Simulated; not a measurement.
# C₃H₁₁GaO₂Si: single points with varied inputs

How do the results and run time of C₃H₁₁GaO₂Si respond when the settings are drawn wide?

The runs use an electronic-structure code, Gaussian basis; the settings change from run to run.

## 1. The molecule

The geometry comes from an earlier relaxation with PBE0-D4 in a triple-zeta def2 set; it is a stationary point, not always the lowest conformer.

18 atoms, charge 0, spin multiplicity 1.

Atoms are counted from 1 here; the program's logs count them from 0.

Bond lengths: C1–C2 1.512 Å, C1–H8 1.092 Å, C1–H9 1.093 Å, C1–H10 1.093 Å, C2–O3 1.425 Å, C2–H11 1.092 Å, C2–H12 1.095 Å, O3–C4 1.390 Å, C4–Ga5 2.030 Å, C4–O6 1.442 Å, C4–H13 1.098 Å, Ga5–H14 1.573 Å, Ga5–H15 1.567 Å, O6–Si7 1.635 Å, Si7–H16 1.482 Å, Si7–H17 1.525 Å, Si7–H18 1.479 Å. Angles: C2–C1–H8 110.5°, C2–C1–H9 111.6°, C2–C1–H10 110.2°, H8–C1–H9 108.4°, H8–C1–H10 108.4°, H9–C1–H10 107.6°, C1–C2–O3 111.9°, C1–C2–H11 110.4°, C1–C2–H12 111.3°, O3–C2–H11 105.7°, O3–C2–H12 109.6°, H11–C2–H12 107.6°, C2–O3–C4 114.8°, O3–C4–Ga5 108.9°, O3–C4–O6 110.8°, O3–C4–H13 111.0°, Ga5–C4–O6 108.7°, Ga5–C4–H13 113.2° and more.

## 2. wB97/aug-cc-pVDZ

in.yaml reads:

```yaml
crystal:
  periodic: [false, false, false]
  atoms:
    - {symbol: C, position_ang: [-2.698877, 0.093511, -0.759528]}
    - {symbol: C, position_ang: [-1.579944, 0.883843, -0.119390]}
    - {symbol: O, position_ang: [-0.300357, 0.480741, -0.600781]}
    - {symbol: C, position_ang: [0.246761, -0.619127, 0.048747]}
    - {symbol: Ga, position_ang: [1.868436, -1.258436, -0.991634]}
    - {symbol: O, position_ang: [0.662576, -0.269888, 1.385051]}
    - {symbol: Si, position_ang: [2.074073, 0.550245, 1.476046]}
    - {symbol: H, position_ang: [-2.672093, 0.202554, -1.845492]}
    - {symbol: H, position_ang: [-2.629211, -0.969888, -0.518653]}
    - {symbol: H, position_ang: [-3.667254, 0.450509, -0.400035]}
    - {symbol: H, position_ang: [-1.669201, 1.943198, -0.370449]}
    - {symbol: H, position_ang: [-1.605380, 0.798044, 0.972103]}
    - {symbol: H, position_ang: [-0.507503, -1.402397, 0.197447]}
    - {symbol: H, position_ang: [2.548366, -2.582125, -0.482712]}
    - {symbol: H, position_ang: [2.277130, -0.580127, -2.343748]}
    - {symbol: H, position_ang: [1.971236, 2.015311, 1.278372]}
    - {symbol: H, position_ang: [2.923547, 0.024286, 0.323853]}
    - {symbol: H, position_ang: [2.757686, 0.239747, 2.750813]}
basis:
  gaussian: {orbitals: aug-cc-pVDZ}
hamiltonian: {xc: {name: wB97}}
```

The run is started by

```console
dft run in.yaml --threads 2 --pin off --events-out ev --progress --plain --max-ram 22528MiB --backend cuda --devices 0, --max-vram 18GiB
```

Standard output:

```text
Functional definition: wB97
  name "wB97"
  cite "Chai & Head-Gordon, J. Chem. Phys. 128, 084106 (2008) doi:10.1063/1.2834918"
  cite "Becke, J. Chem. Phys. 107, 8554 (1997) doi:10.1063/1.475007"
  parameter omega = 0.4/bohr
  parameter cx1 = 1.13116
  parameter cx2 = -2.74915
  parameter cx3 = 12.0900
  parameter cx4 = -5.71642
  parameter css1 = -2.55352
  parameter css2 = 11.8926
  parameter css3 = -26.9452
  parameter css4 = 17.0927
  parameter cos1 = 3.99051
  parameter cos2 = -17.0066
  parameter cos3 = 1.07292
  parameter cos4 = 8.88211
  # The coefficients of nought are those of the uniform gas.
  exchange = spin_sum(e_x_unif_sr(omega)*poly(b97_u_x, 1, cx1, cx2, cx3, cx4)) + exact_x_lr(omega)
  correlation = spin_sum(e_c_pw_same_spin*poly(b97_u_same, 1, css1, css2, css3, css4))
      + integral(e_c_pw_opposite_spin*poly(b97_u_opposite, 1, cos1, cos2, cos3, cos4))
2519 factors; their error is unknown
1338 factors; integrals over basis functions are off by at most 4.4e-6 eV
mean field evaluation 1: about -67635.1852 eV, gradient 5.7e1 eV
mean field evaluation 2: about -67636.5202 eV, gradient 5.6e1 eV
mean field evaluation 4: about -67642.2152 eV, gradient 2.9e0 eV
mean field evaluation 8: about -67642.2356 eV, gradient 6.3e-2 eV
mean field evaluation 16: about -67642.1544 eV, gradient 2.1e-4 eV
mean field -67642.15440740 eV, -2485.8033249731 hartree, gradient 3.1e-5 eV, S^2 0.000000; 0 other end points of the search recorded, 0 dependent functions left out
reference -67642.15437462 eV, -2485.8033237682 hartree; 45, 45 occupied and 232, 232 virtual orbitals, 2519 factors
Total energy: -67642.15437462 eV, -2485.8033237682 hartree
```

Run time: 5.5 s. Hardware: 1 × H100 (card shared with other runs) with 2 threads of AMD EPYC 7R13, shared host; peak host memory 1 GiB.

## 3. LC-wPBE/def2-mTZVP

Options: the search for lower states set to off.

Edit in.yaml of step 2 so:

```diff
@@ -22,3 +22,5 @@
 basis:
-  gaussian: {orbitals: aug-cc-pVDZ}
-hamiltonian: {xc: {name: wB97}}
+  gaussian: {orbitals: def2-mTZVP}
+hamiltonian: {xc: {name: LC-wPBE}}
+scf: {lower_state_search: off}
+output: {forces: true}
```

The run is started by

```console
dft run in.yaml --threads 2 --pin off --events-out ev --progress --plain --max-ram 22528MiB --backend cpu
```

Standard output, shortened:

```text
Functional definition: LC-wPBE
  name "LC-wPBE"
  cite "Vydrov & Scuseria, J. Chem. Phys. 125, 234109 (2006) doi:10.1063/1.2409292"
  cite "Heyd & Scuseria, J. Chem. Phys. 120, 7274 (2004) doi:10.1063/1.1668634"
  cite "Ernzerhof & Perdew, J. Chem. Phys. 109, 3313 (1998) doi:10.1063/1.476928"
  cite "Perdew, Burke & Ernzerhof, Phys. Rev. Lett. 77, 3865 (1996) doi:10.1103/PhysRevLett.77.3865"
  parent pbe
[...]
1929 factors; their error is unknown
708 factors; integrals over basis functions are off by at most 9.7e-6 eV
[...]
mean field -67628.59592999 eV, -2485.3050601185 hartree, gradient 6.8e-6 eV, S^2 0.000000; 0 other end points of the search recorded, 0 dependent functions left out
[...]
reference -67628.59593000 eV, -2485.3050601189 hartree; 45, 45 occupied and 151, 151 virtual orbitals, 1929 factors
Total energy: -67628.59593000 eV, -2485.3050601189 hartree
[...]
Atom 10 at    -1.669201     1.943198    -0.370449 Å, force    -0.009029    -0.060159     0.021862 eV/Å
Atom 11 at    -1.605380     0.798044     0.972103 Å, force     0.006312     0.004834    -0.058713 eV/Å
Atom 12 at    -0.507503    -1.402397     0.197447 Å, force     0.044498     0.070490    -0.018952 eV/Å
Atom 13 at     2.548366    -2.582125    -0.482712 Å, force    -0.067982     0.146359    -0.058901 eV/Å
Atom 14 at     2.277130    -0.580127    -2.343748 Å, force    -0.051221    -0.074037     0.161715 eV/Å
Atom 15 at     1.971236     2.015311     1.278372 Å, force     0.014659    -0.080486     0.015821 eV/Å
Atom 16 at     2.923547     0.024286     0.323853 Å, force    -0.052575     0.033332     0.083264 eV/Å
Atom 17 at     2.757686     0.239747     2.750813 Å, force    -0.028699     0.026809    -0.075645 eV/Å
Dipole moment:    -0.200896     0.127771     0.166826 e Å
Checks for a lower state left out: stability, starts, cluster_reference, orbital_swaps, neighbouring_geometries, increment
```

Run time: 6.5 s. Hardware: 2 threads of AMD EPYC 7R13, shared host.

Largest force 0.360 eV/Å, dipole 1.40 D.

## 4. BHLYP/def2-SVPD

Options: charge -1, multiplicity 2, a grid of angular degree 23, D3(BJ) with three-body dispersion.

Edit in.yaml of step 3 so:

```diff
@@ -22,5 +22,5 @@
 basis:
-  gaussian: {orbitals: def2-mTZVP}
-hamiltonian: {xc: {name: LC-wPBE}}
-scf: {lower_state_search: off}
-output: {forces: true}
+  gaussian: {orbitals: def2-SVPD, final_grid: {core_spheres: 8, valence_spheres: 7, degree: 23}}
+total_charge: -1
+magnetization: {spin_polarized: true, initial_magnetization: 1}
+hamiltonian: {xc: {name: BHLYP}, dispersion: d3bjatm}
```

The command is unchanged.

Standard output:

```text
Functional definition: BHLYP
  name "BHLYP"
  cite "Becke, J. Chem. Phys. 98, 1372 (1993) doi:10.1063/1.464304"
  cite "Becke, Phys. Rev. A 38, 3098 (1988) doi:10.1103/PhysRevA.38.3098"
  cite "Lee, Yang & Parr, Phys. Rev. B 37, 785 (1988) doi:10.1103/PhysRevB.37.785"
  parameter a = 0.5
  exchange = (1 - a)*b88_x + a*exact_x
  correlation = lyp_c
2437 factors; their error is unknown
mean field evaluation 1: about -67616.7381 eV, gradient 2.6e1 eV
mean field evaluation 2: about -67617.8371 eV, gradient 2.2e1 eV
mean field evaluation 4: about -67619.5506 eV, gradient 1.7e0 eV
mean field evaluation 8: about -67619.5690 eV, gradient 1.7e-1 eV
mean field evaluation 16: about -67620.1591 eV, gradient 2.4e-3 eV
mean field -67620.15913157 eV, -2484.9950134950 hartree, gradient 6.0e-5 eV, S^2 0.754521; 2 other end points of the search recorded, 0 dependent functions left out
reference -67620.15938807 eV, -2484.9950229213 hartree; 46, 45 occupied and 210, 211 virtual orbitals, 2437 factors
Total energy: -67620.75871140 eV, -2485.0170476474 hartree
```

It took 26 s on 2 threads of AMD EPYC 7R13, shared host; peak memory 1.6 GiB.

⟨S²⟩ 0.755.

## 5. B3LYP5/def2-SVPD

This run has atoms shaken by 0.15 Å, the search for lower states set to full.

in.yaml reads:

```yaml
crystal:
  periodic: [false, false, false]
  atoms:
    - {symbol: C, position_ang: [-2.830069, 0.519840, -0.850857]}
    - {symbol: C, position_ang: [-1.460678, 0.599204, -0.147537]}
    - {symbol: O, position_ang: [-0.430127, 0.570628, -0.347176]}
    - {symbol: C, position_ang: [-0.047261, -0.580314, 0.030700]}
    - {symbol: Ga, position_ang: [1.921811, -1.278347, -0.880896]}
    - {symbol: O, position_ang: [0.445510, -0.325503, 1.448499]}
    - {symbol: Si, position_ang: [2.082148, 0.337063, 1.559230]}
    - {symbol: H, position_ang: [-2.727987, 0.219966, -2.022000]}
    - {symbol: H, position_ang: [-2.493244, -0.871278, -0.483703]}
    - {symbol: H, position_ang: [-3.639398, 0.332223, -0.385869]}
    - {symbol: H, position_ang: [-1.683551, 1.783046, -0.642550]}
    - {symbol: H, position_ang: [-1.568181, 0.837787, 0.940095]}
    - {symbol: H, position_ang: [-0.443811, -1.354644, -0.051382]}
    - {symbol: H, position_ang: [2.597806, -2.608129, -0.570038]}
    - {symbol: H, position_ang: [2.210276, -0.648425, -2.292323]}
    - {symbol: H, position_ang: [1.859842, 2.127878, 1.304994]}
    - {symbol: H, position_ang: [2.666705, 0.201793, 0.299292]}
    - {symbol: H, position_ang: [2.888590, 0.228322, 2.686073]}
basis:
  gaussian: {orbitals: def2-SVPD}
hamiltonian: {xc: {name: B3LYP5}}
scf: {lower_state_search: full}
output: {forces: true}
```

The command is unchanged.

Standard output:

```text
Functional definition: B3LYP5
  name "B3LYP5"
  cite "Stephens, Devlin, Chabalowski & Frisch, J. Phys. Chem. 98, 11623 (1994) doi:10.1021/j100096a001"
  cite "Becke, Phys. Rev. A 38, 3098 (1988) doi:10.1103/PhysRevA.38.3098"
  cite "Lee, Yang & Parr, Phys. Rev. B 37, 785 (1988) doi:10.1103/PhysRevB.37.785"
  cite "Vosko, Wilk & Nusair, Can. J. Phys. 58, 1200 (1980) doi:10.1139/p80-159"
  parameter a0 = 0.2
  parameter ax = 0.72
  parameter ac = 0.81
  exchange = (1 - a0 - ax)*slater_x + ax*b88_x + a0*exact_x
  correlation = (1 - ac)*vwn5_c + ac*lyp_c
2263 factors; their error is unknown
mean field evaluation 1: about -67588.7735 eV, gradient 7.9e1 eV
mean field evaluation 2: about -67489.9055 eV, gradient 2.0e2 eV
mean field evaluation 4: about -67601.6357 eV, gradient 1.7e1 eV
mean field evaluation 8: about -67602.4183 eV, gradient 2.5e-1 eV
mean field evaluation 16: about -67602.6064 eV, gradient 2.7e-3 eV
mean field evaluation 32: about -67553.3223 eV, gradient 8.3e1 eV
mean field -67602.60637463 eV, -2484.3499615751 hartree, gradient 2.4e-5 eV, S^2 0.000000; 0 other end points of the search recorded, 0 dependent functions left out
the calculation of the forces begins
reference -67602.60676626 eV, -2484.3499759673 hartree; 45, 45 occupied and 211, 211 virtual orbitals, 2263 factors
Total energy: -67602.60676626 eV, -2484.3499759673 hartree
Atom 0 at    -2.830069     0.519840    -0.850857 Å, force     9.274579    -8.574584    -6.027289 eV/Å
Atom 1 at    -1.460678     0.599204    -0.147537 Å, force   -37.160972    15.023395     7.978798 eV/Å
Atom 2 at    -0.430127     0.570628    -0.347176 Å, force    32.721435    -2.205788   -12.251495 eV/Å
Atom 3 at    -0.047261    -0.580314     0.030700 Å, force    16.308707     6.164290     4.095351 eV/Å
Atom 4 at     1.921811    -1.278347    -0.880896 Å, force    -1.754829     0.823641    -0.835618 eV/Å
Atom 5 at     0.445510    -0.325503     1.448499 Å, force     1.863139    -0.602908     0.201222 eV/Å
Atom 6 at     2.082148     0.337063     1.559230 Å, force    -5.290134     4.194804    -0.470715 eV/Å
Atom 7 at    -2.727987     0.219966    -2.022000 Å, force    -0.704923     1.456493     2.541515 eV/Å
Atom 8 at    -2.493244    -0.871278    -0.483703 Å, force    -2.213036     0.664246    -1.641532 eV/Å
Atom 9 at    -3.639398     0.332223    -0.385869 Å, force    -6.535120    -0.202985     3.923337 eV/Å
Atom 10 at    -1.683551     1.783046    -0.642550 Å, force     0.416371     0.847364     1.910184 eV/Å
Atom 11 at    -1.568181     0.837787     0.940095 Å, force    -1.902060    -0.550834     0.549677 eV/Å
Atom 12 at    -0.443811    -1.354644    -0.051382 Å, force    -8.240149   -12.191400    -0.758425 eV/Å
Atom 13 at     2.597806    -2.608129    -0.570038 Å, force     0.319796    -0.536016     0.588761 eV/Å
Atom 14 at     2.210276    -0.648425    -2.292323 Å, force     0.194944     0.233287     0.000828 eV/Å
Atom 15 at     1.859842     2.127878     1.304994 Å, force     0.443741    -2.702746     0.645639 eV/Å
Atom 16 at     2.666705     0.201793     0.299292 Å, force     1.302318    -1.025908    -2.104936 eV/Å
Atom 17 at     2.888590     0.228322     2.686073 Å, force     0.956193    -0.814353     1.654698 eV/Å
Dipole moment:     0.433397    -0.236788     0.191526 e Å
```

Run time: 21 s. Hardware: 2 threads of AMD EPYC 7R13, shared host; peak memory 1.4 GiB.

Largest force 40.869 eV/Å, dipole 2.54 D.

## 6. wB97X-V/pcseg-2

Set apart from the defaults: charge +1, multiplicity 2, atoms shaken by 0.08 Å, density fitting with cc-pVTZ-jkfit, relativity set to none.

in.yaml reads:

```yaml
crystal:
  periodic: [false, false, false]
  atoms:
    - {symbol: C, position_ang: [-2.638827, 0.061348, -0.717584]}
    - {symbol: C, position_ang: [-1.632038, 0.874026, -0.156256]}
    - {symbol: O, position_ang: [-0.061908, 0.556997, -0.492026]}
    - {symbol: C, position_ang: [0.351903, -0.523892, 0.005420]}
    - {symbol: Ga, position_ang: [1.796435, -1.336297, -0.983288]}
    - {symbol: O, position_ang: [0.602101, -0.274428, 1.469424]}
    - {symbol: Si, position_ang: [2.019089, 0.483082, 1.589830]}
    - {symbol: H, position_ang: [-2.711255, 0.220092, -1.771742]}
    - {symbol: H, position_ang: [-2.599455, -0.893404, -0.497152]}
    - {symbol: H, position_ang: [-3.635341, 0.321421, -0.439938]}
    - {symbol: H, position_ang: [-1.646302, 1.891236, -0.437140]}
    - {symbol: H, position_ang: [-1.580305, 0.863911, 0.921734]}
    - {symbol: H, position_ang: [-0.590628, -1.471353, 0.165811]}
    - {symbol: H, position_ang: [2.662026, -2.779517, -0.482950]}
    - {symbol: H, position_ang: [2.490948, -0.515549, -2.409518]}
    - {symbol: H, position_ang: [1.978540, 2.116819, 1.220601]}
    - {symbol: H, position_ang: [3.034998, 0.005157, 0.269135]}
    - {symbol: H, position_ang: [2.673802, 0.192733, 2.713649]}
basis:
  gaussian: {orbitals: pcseg-2, fitting: {mean_field: cc-pVTZ-jkfit}}
total_charge: 1
magnetization: {spin_polarized: true, initial_magnetization: 1}
hamiltonian: {xc: {name: wB97X-V}, pseudopotentials: {relativity: none}}
output: {forces: true}
```

The run is started by

```console
dft run in.yaml --threads 2 --pin off --events-out ev --progress --plain --max-ram 22528MiB --backend cuda --devices 0, --max-vram 18GiB
```

Standard output, shortened:

```text
Functional definition: wB97X-V
  name "wB97X-V"
  cite "Mardirossian & Head-Gordon, Phys. Chem. Chem. Phys. 16, 9904 (2014) doi:10.1039/C3CP54374A"
  cite "Becke, J. Chem. Phys. 107, 8554 (1997) doi:10.1063/1.475007"
  cite "Vydrov & Van Voorhis, J. Chem. Phys. 133, 244103 (2010) doi:10.1063/1.3521275"
[...]
      + integral(e_c_pw_opposite_spin*poly(b97_u_opposite, cos0, cos1)) + vv10(b, c)
1053 factors; integrals over basis functions are off by at most 8.4e-1 eV
1053 factors; integrals over basis functions are off by at most 7.8e-6 eV
[...]
mean field -67623.44066864 eV, -2485.1156077583 hartree, gradient 1.6e-5 eV, S^2 0.756756; 6 other end points of the search recorded, 0 dependent functions left out
[...]
reference -67623.44066501 eV, -2485.1156076247 hartree; 45, 44 occupied and 336, 337 virtual orbitals, 1053 factors
Total energy: -67623.44066501 eV, -2485.1156076247 hartree
[...]
Atom 8 at    -2.599455    -0.893404    -0.497152 Å, force     0.481001    -5.095116     1.011848 eV/Å
Atom 9 at    -3.635341     0.321421    -0.439938 Å, force    -0.662400     0.917587     0.985116 eV/Å
Atom 10 at    -1.646302     1.891236    -0.437140 Å, force     0.024420     1.069673    -0.666061 eV/Å
Atom 11 at    -1.580305     0.863911     0.921734 Å, force     0.233359    -0.285507     0.453942 eV/Å
Atom 12 at    -0.590628    -1.471353     0.165811 Å, force     2.711032     1.773177    -1.019042 eV/Å
Atom 13 at     2.662026    -2.779517    -0.482950 Å, force    -1.546251     1.601596    -0.328671 eV/Å
Atom 14 at     2.490948    -0.515549    -2.409518 Å, force    -1.409487    -0.814978     1.677852 eV/Å
Atom 15 at     1.978540     2.116819     1.220601 Å, force    -0.134693    -2.464966     0.697003 eV/Å
Atom 16 at     3.034998     0.005157     0.269135 Å, force    -1.547729     0.058846     1.372884 eV/Å
Atom 17 at     2.673802     0.192733     2.713649 Å, force     1.602456    -0.839964     3.057822 eV/Å
Dipole moment:    -0.875710     0.092738     0.073674 e Å
```

Run time: 11 s. Hardware: 1 × H100 (card shared with other runs) with 2 threads of AMD EPYC 7R13, shared host; peak host memory 1.1 GiB.

Largest force 8.081 eV/Å, ⟨S²⟩ 0.757.

## 7. wB97/cc-pVTZ-DK

Options: charge -1, multiplicity 2, atoms shaken by 0.08 Å.

in.yaml reads:

```yaml
crystal:
  periodic: [false, false, false]
  atoms:
    - {symbol: C, position_ang: [-2.746097, 0.154512, -0.827391]}
    - {symbol: C, position_ang: [-1.642279, 0.951908, -0.237282]}
    - {symbol: O, position_ang: [-0.386253, 0.500666, -0.633520]}
    - {symbol: C, position_ang: [0.147262, -0.605700, -0.018746]}
    - {symbol: Ga, position_ang: [2.015045, -1.152178, -0.934977]}
    - {symbol: O, position_ang: [0.666322, -0.290942, 1.229526]}
    - {symbol: Si, position_ang: [1.920122, 0.570886, 1.573833]}
    - {symbol: H, position_ang: [-2.630037, 0.186744, -1.884454]}
    - {symbol: H, position_ang: [-2.615211, -0.994671, -0.410678]}
    - {symbol: H, position_ang: [-3.718381, 0.493650, -0.231727]}
    - {symbol: H, position_ang: [-1.566657, 1.976268, -0.378681]}
    - {symbol: H, position_ang: [-1.604074, 0.829166, 1.018607]}
    - {symbol: H, position_ang: [-0.457290, -1.437494, 0.179792]}
    - {symbol: H, position_ang: [2.592735, -2.629024, -0.462365]}
    - {symbol: H, position_ang: [2.284257, -0.445503, -2.485969]}
    - {symbol: H, position_ang: [2.028440, 2.144840, 1.185008]}
    - {symbol: H, position_ang: [3.099101, -0.011698, 0.316590]}
    - {symbol: H, position_ang: [2.701964, 0.163470, 2.793394]}
basis:
  gaussian: {orbitals: cc-pVTZ-DK}
total_charge: -1
magnetization: {spin_polarized: true, initial_magnetization: 1}
hamiltonian: {xc: {name: wB97}}
output: {forces: true}
```

Same command.

Standard output, shortened:

```text
Functional definition: wB97
  name "wB97"
  cite "Chai & Head-Gordon, J. Chem. Phys. 128, 084106 (2008) doi:10.1063/1.2834918"
  cite "Becke, J. Chem. Phys. 107, 8554 (1997) doi:10.1063/1.475007"
[...]
  # The coefficients of nought are those of the uniform gas.
[...]
      + integral(e_c_pw_opposite_spin*poly(b97_u_opposite, 1, cos1, cos2, cos3, cos4))
2128 factors; their error is unknown
695 factors; integrals over basis functions are off by at most 3.2e-5 eV
[...]
mean field -68181.72487393 eV, -2505.6321738840 hartree, gradient 3.7e-5 eV, S^2 0.762638; 2 other end points of the search recorded, 0 dependent functions left out
[...]
reference -68181.72486113 eV, -2505.6321734134 hartree; 46, 45 occupied and 335, 336 virtual orbitals, 2128 factors
Total energy: -68181.72486113 eV, -2505.6321734134 hartree
Relativity: scalar
[...]
Atom 8 at    -2.615211    -0.994671    -0.410678 Å, force    -0.201858     2.844454    -1.395110 eV/Å
Atom 9 at    -3.718381     0.493650    -0.231727 Å, force     1.525712    -0.545336    -2.198169 eV/Å
Atom 10 at    -1.566657     1.976268    -0.378681 Å, force    -0.751755     2.154544    -0.717061 eV/Å
Atom 11 at    -1.604074     0.829166     1.018607 Å, force    -0.654802     0.435425    -3.046525 eV/Å
Atom 12 at    -0.457290    -1.437494     0.179792 Å, force    -1.819079    -1.041539    -0.117556 eV/Å
Atom 13 at     2.592735    -2.629024    -0.462365 Å, force    -0.462324     0.622095    -0.534884 eV/Å
Atom 14 at     2.284257    -0.445503    -2.485969 Å, force    -0.219079    -0.846278     1.143139 eV/Å
Atom 15 at     2.028440     2.144840     1.185008 Å, force    -0.355157    -1.828833     0.643172 eV/Å
Atom 16 at     3.099101    -0.011698     0.316590 Å, force    -1.497481    -0.269359    -0.045293 eV/Å
Atom 17 at     2.701964     0.163470     2.793394 Å, force    -0.519549     0.214553    -0.257156 eV/Å
Dipole moment:    -1.220466     0.086787    -0.053521 e Å
```

Run time: 14 s. Hardware: 1 × H100 (card shared with other runs) with 2 threads of AMD EPYC 7R13, shared host; peak host memory 1.2 GiB.

Largest force 6.027 eV/Å, ⟨S²⟩ 0.763.

[end of part 1 of 2]
